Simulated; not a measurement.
# BH₃Br (doublet): wave-function methods side by side at distance B1–H4 along a hydrogen transfer = 1.542 Å, cc-pVDZ, part 2 of 2

Gaussian basis; cc-pVDZ, core rule «outside noble gas», up to 15 orbitals frozen. Earlier steps stand in the parts before.

**8. CCSDT(Q) on UHF**

in.yaml reads:

```yaml
crystal:
  periodic: [false, false, false]
  atoms:
    - {symbol: B, position_ang: [-3.018725, 0.000000, 0.000000]}
    - {symbol: H, position_ang: [-3.615459, 1.033571, 0.000000]}
    - {symbol: H, position_ang: [-3.615459, -1.033571, 0.000000]}
    - {symbol: H, position_ang: [-1.476725, 0.000000, 0.000000]}
    - {symbol: Br, position_ang: [0.518275, 0.000000, 0.000000]}
basis:
  gaussian: {orbitals: cc-pVDZ}
magnetization: {spin_polarized: true, initial_magnetization: 1}
correlation: {method: ccsdt_q, electrons: outside_noble_gas}
```

Started as:

```console
dft run in.yaml --threads 1 --pin off --events-out ev --progress --plain --max-ram 2393MiB
```

Standard output, shortened:

```text
Functional definition: HF
  name "HF"
  cite "Fock, Z. Phys. 61, 126 (1930) doi:10.1007/BF01340294"
  parent pbe
[...]
1040 factors; integrals over basis functions are off by at most 2.6e-7 eV
[...]
mean field -70714.79799039 eV, -2598.7208939353 hartree, gradient 2.1e-6 eV, S^2 0.787942; 12 other end points of the search recorded, 0 dependent functions left out
determinant -70714.79799039 eV, -2598.7208939353 hartree, with singles and doubles -70721.13097771 eV, -2598.9536269264 hartree
determinant -70713.99075370 eV, -2598.6912285340 hartree, with singles and doubles -70720.31071482 eV, -2598.9234828213 hartree
determinant -70713.98044150 eV, -2598.6908495677 hartree, with singles and doubles -70720.30112720 eV, -2598.9231304830 hartree
15 core orbitals not correlated: weight in the atoms' cores, before any rotation towards them, 1.000 or more for the frozen orbitals, at most 0.000 for the correlated occupied ones
reference -70714.79799039 eV, -2598.7208939353 hartree; 7, 6 occupied and 34, 35 virtual orbitals, 1040 factors
second order -5.27848716 eV of doubles, -0.00000000 eV of singles
cycle   1  -6.04873756 eV  change   -7.7e-1 eV  update   6.7e-2
[...]
cycle  19  -6.45670408 eV  change   -2.8e-7 eV  update   6.4e-7
perturbative correction -0.00745581 eV, -0.0002739958 hartree
Total energy: -70721.26215027 eV, -2598.9584474294 hartree
```

It took 28 s on 1 thread of Intel Xeon 6975P-C, shared host; peak memory 0.57 GiB.

From the report: ⟨S²⟩ of the determinant 0.788 (pure doublet: 0.75); correlation -6.4642 eV; T1 0.014; largest double amplitude 0.06.

**9. CASSCF and MRCISD+Q, 3 electrons in 3 orbitals**

Edit in.yaml of step 8 so:

```diff
@@ -10,3 +10,3 @@
   gaussian: {orbitals: cc-pVDZ}
-magnetization: {spin_polarized: true, initial_magnetization: 1}
-correlation: {method: ccsdt_q, electrons: outside_noble_gas}
+magnetization: {spin_polarized: false, initial_magnetization: 1}
+correlation: {method: fic_mrcisd_q, electrons: outside_noble_gas, active_space: {window: {electrons: 3, orbitals: 3}}}
```

Same command.

Standard output, shortened:

```text
Functional definition: HF
  name "HF"
  cite "Fock, Z. Phys. 61, 126 (1930) doi:10.1007/BF01340294"
  parent pbe
[...]
577 factors; integrals over basis functions are off by at most 1.3e-3 eV
[...]
mean field -70714.60392814 eV, -2598.7137622789 hartree, gradient 2.9e-6 eV, S^2 0.750000; 12 other end points of the search recorded, 0 dependent functions left out
reference -70714.60392814 eV, -2598.7137622789 hartree; 22, 21 occupied and 34, 35 virtual orbitals, 577 factors
state -70715.22067324 eV, -2598.7364272433 hartree
contracted CI cycle   1: correlation 0.00000000 eV, 0.0000000000 hartree, residual 1.89e1 eV
contracted CI cycle   2: correlation -5.38522464 eV, -0.1979033552 hartree, residual 2.49e0 eV
contracted CI cycle   3: correlation -5.49104163 eV, -0.2017920579 hartree, residual 5.11e-1 eV
contracted CI cycle   4: correlation -5.49538671 eV, -0.2019517367 hartree, residual 1.22e-1 eV
contracted CI cycle   5: correlation -5.49566583 eV, -0.2019619943 hartree, residual 3.70e-2 eV
contracted CI cycle   6: correlation -5.49569304 eV, -0.2019629942 hartree, residual 1.24e-2 eV
contracted CI cycle   7: correlation -5.49569623 eV, -0.2019631114 hartree, residual 4.06e-3 eV
contracted CI cycle   8: correlation -5.49569656 eV, -0.2019631234 hartree, residual 1.26e-3 eV
state -70715.22067324 eV, -2598.7364272433 hartree; corrected -70721.23065615 eV, -2598.9572900415 hartree
Total energy: -70721.23065615 eV, -2598.9572900415 hartree
```

Wall time 3.1 s (1 thread of Intel Xeon 6975P-C, shared host).

From the report: 9 determinants; active occupations 1.96, 1.00, 0.04.

**10. CASSCF and NEVPT2, 3 electrons in 3 orbitals**

Edit in.yaml of step 9 so:

```diff
@@ -11,2 +11,2 @@
 magnetization: {spin_polarized: false, initial_magnetization: 1}
-correlation: {method: fic_mrcisd_q, electrons: outside_noble_gas, active_space: {window: {electrons: 3, orbitals: 3}}}
+correlation: {method: sc_nevpt2, electrons: outside_noble_gas, active_space: {window: {electrons: 3, orbitals: 3}}}
```

The command is unchanged.

Standard output, shortened:

```text
Functional definition: HF
  name "HF"
  cite "Fock, Z. Phys. 61, 126 (1930) doi:10.1007/BF01340294"
  parent pbe
[...]
577 factors; integrals over basis functions are off by at most 1.3e-3 eV
[...]
mean field -70714.60392814 eV, -2598.7137622789 hartree, gradient 2.9e-6 eV, S^2 0.750000; 12 other end points of the search recorded, 0 dependent functions left out
reference -70714.60392814 eV, -2598.7137622789 hartree; 22, 21 occupied and 34, 35 virtual orbitals, 577 factors
state -70715.22067324 eV, -2598.7364272433 hartree
state -70715.22067324 eV, -2598.7364272433 hartree; corrected -70720.18607925 eV, -2598.9189025487 hartree
Total energy: -70720.18607925 eV, -2598.9189025487 hartree
```

Run time: 2.7 s. Hardware: 1 thread of Intel Xeon 6975P-C, shared host.

From the report: 9 determinants; active occupations 1.96, 1.00, 0.04.

**11. CASSCF and NEVPT2, 13 electrons in 11 orbitals**

Edit in.yaml of step 10 so:

```diff
@@ -11,2 +11,2 @@
 magnetization: {spin_polarized: false, initial_magnetization: 1}
-correlation: {method: sc_nevpt2, electrons: outside_noble_gas, active_space: {window: {electrons: 3, orbitals: 3}}}
+correlation: {method: sc_nevpt2, electrons: outside_noble_gas, active_space: {window: {electrons: 13, orbitals: 11}, shells: [{species: B, l: s, shell: 2}, {species: B, l: p, shell: 2}, {species: Br, l: s, shell: 4}, {species: Br, l: p, shell: 4}, {species: H, l: s, shell: 1}]}}
```

The command is unchanged.

Standard output, shortened:

```text
Functional definition: HF
  name "HF"
  cite "Fock, Z. Phys. 61, 126 (1930) doi:10.1007/BF01340294"
  parent pbe
[...]
1040 factors; integrals over basis functions are off by at most 2.6e-7 eV
[...]
mean field -70714.60394735 eV, -2598.7137629852 hartree, gradient 2.8e-6 eV, S^2 0.750000; 12 other end points of the search recorded, 0 dependent functions left out
reference -70714.60394735 eV, -2598.7137629852 hartree; 22, 21 occupied and 34, 35 virtual orbitals, 1040 factors
state -70716.24844098 eV, -2598.7741970112 hartree
state -70716.24844098 eV, -2598.7741970112 hartree; corrected -70720.00963948 eV, -2598.9124185068 hartree
Total energy: -70720.00963948 eV, -2598.9124185068 hartree
Checks for a lower state left out: starts, orbital_swaps
```

Wall time 11 s (1 thread of Intel Xeon 6975P-C, shared host).

From the report: 38,280 determinants; active occupations 2.00, 2.00, 2.00, 1.98, 1.98, 1.96, 1.00, 0.04, 0.02, 0.02, 0.01.

**12. How many determinants matter**

Natural occupations of the CASSCF valence state about the gap (report; correlated orbitals 3 to 11): 1.999, 1.978, 1.977, 1.958, 1.000, 0.044, 0.018, 0.017, 0.008. The count of effectively unpaired electrons, Σ n²(2 − n)², is 1.02; a single determinant of this spin has 1.

**13. Misses and costs**

The yardstick is UCCSDT(Q), where the cluster series has nearly closed. Rows without a time come out of other runs: HF, MP2 and CCSD of CCSD(T), CCSDT of CCSDT(Q), CASSCF and MRCISD of the multireference runs. The times of RCCSD(T), UCCSD(T) include forces.

Differences are taken before rounding.

| method | energy from the lowest RHF (kcal/mol) | from UCCSDT(Q) (kcal/mol) | time |
| --- | --- | --- | --- |
| RHF | 0.00 | +153.54 |  |
| UHF | -4.47 | +149.07 |  |
| RMP2 | -126.64 | +26.90 |  |
| UMP2 | -126.20 | +27.34 |  |
| CISD | -138.12 | +15.43 | 3.5 s |
| RCCSD | -150.40 | +3.14 |  |
| UCCSD | -150.52 | +3.02 |  |
| RCCSD(T) | -152.85 | +0.69 | 8.5 s |
| UCCSD(T) | -152.87 | +0.67 | 6.5 s |
| BCCD(T) | -152.84 | +0.70 | 4.5 s |
| RCCSDT | -153.33 | +0.21 |  |
| UCCSDT | -153.37 | +0.17 |  |
| RCCSDT(Q) | -153.51 | +0.03 | 33 s |
| UCCSDT(Q) | -153.54 | 0 | 28 s |
| CASSCF pair | -14.22 | +139.32 |  |
| NEVPT2 pair | -128.73 | +24.81 | 2.7 s |
| MRCISD pair | -140.96 | +12.59 |  |
| MRCISD+Q pair | -152.82 | +0.73 | 3.1 s |
| CASSCF valence | -37.92 | +115.62 |  |
| NEVPT2 valence | -124.66 | +28.88 | 11 s |

Among the levels timed on like hardware and quicker than the yardstick, those that no quicker one beats, quickest first: NEVPT2 pair (2.7 s, +24.81 kcal/mol); MRCISD+Q pair (3.1 s, +0.73 kcal/mol); BCCD(T) (4.5 s, +0.70 kcal/mol); UCCSD(T) (6.5 s, +0.67 kcal/mol).

**14. Results**

The summary covers parts 1 to 2.

```
                         quantity                                                                  value
   UCCSDT(Q) below the RHF energy                                                             -6.6582 eV
              RMP2 from UCCSDT(Q)                                                        +26.90 kcal/mol
              UMP2 from UCCSDT(Q)                                                        +27.34 kcal/mol
             RCCSD from UCCSDT(Q)                                                         +3.14 kcal/mol
          RCCSD(T) from UCCSDT(Q)                                                         +0.69 kcal/mol
          UCCSD(T) from UCCSDT(Q)                                                         +0.67 kcal/mol
         RCCSDT(Q) from UCCSDT(Q)                                                         +0.03 kcal/mol
       NEVPT2 pair from UCCSDT(Q)                                                        +24.81 kcal/mol
     MRCISD+Q pair from UCCSDT(Q)                                                         +0.73 kcal/mol
    NEVPT2 valence from UCCSDT(Q)                                                        +28.88 kcal/mol
levels within 1 kcal/mol (43 meV)  RCCSD(T), UCCSD(T), BCCD(T), RCCSDT, UCCSDT, RCCSDT(Q), MRCISD+Q pair
                    T1 diagnostic                                                                  0.021
   effectively unpaired electrons                                                                   1.02
```

In words: RCCSD(T) lands +0.69 kcal/mol from the yardstick (0.4 % of the correlation energy). One determinant dominates. Of the multireference levels listed MRCISD+Q pair comes nearest in total energy (+0.73 kcal/mol), which doesn't show that its space is the better one. These misses are within one basis, not against nature; the frozen cores of restricted and unrestricted runs differ, which can shift their rows.

UCCSD(T) reaches 0.67 kcal/mol from the reference in 6.5 s, where UCCSDT(Q) took 28 s; the quickest level in the cost chart, NEVPT2 pair, takes 2.7 s and misses by 24.81 kcal/mol.
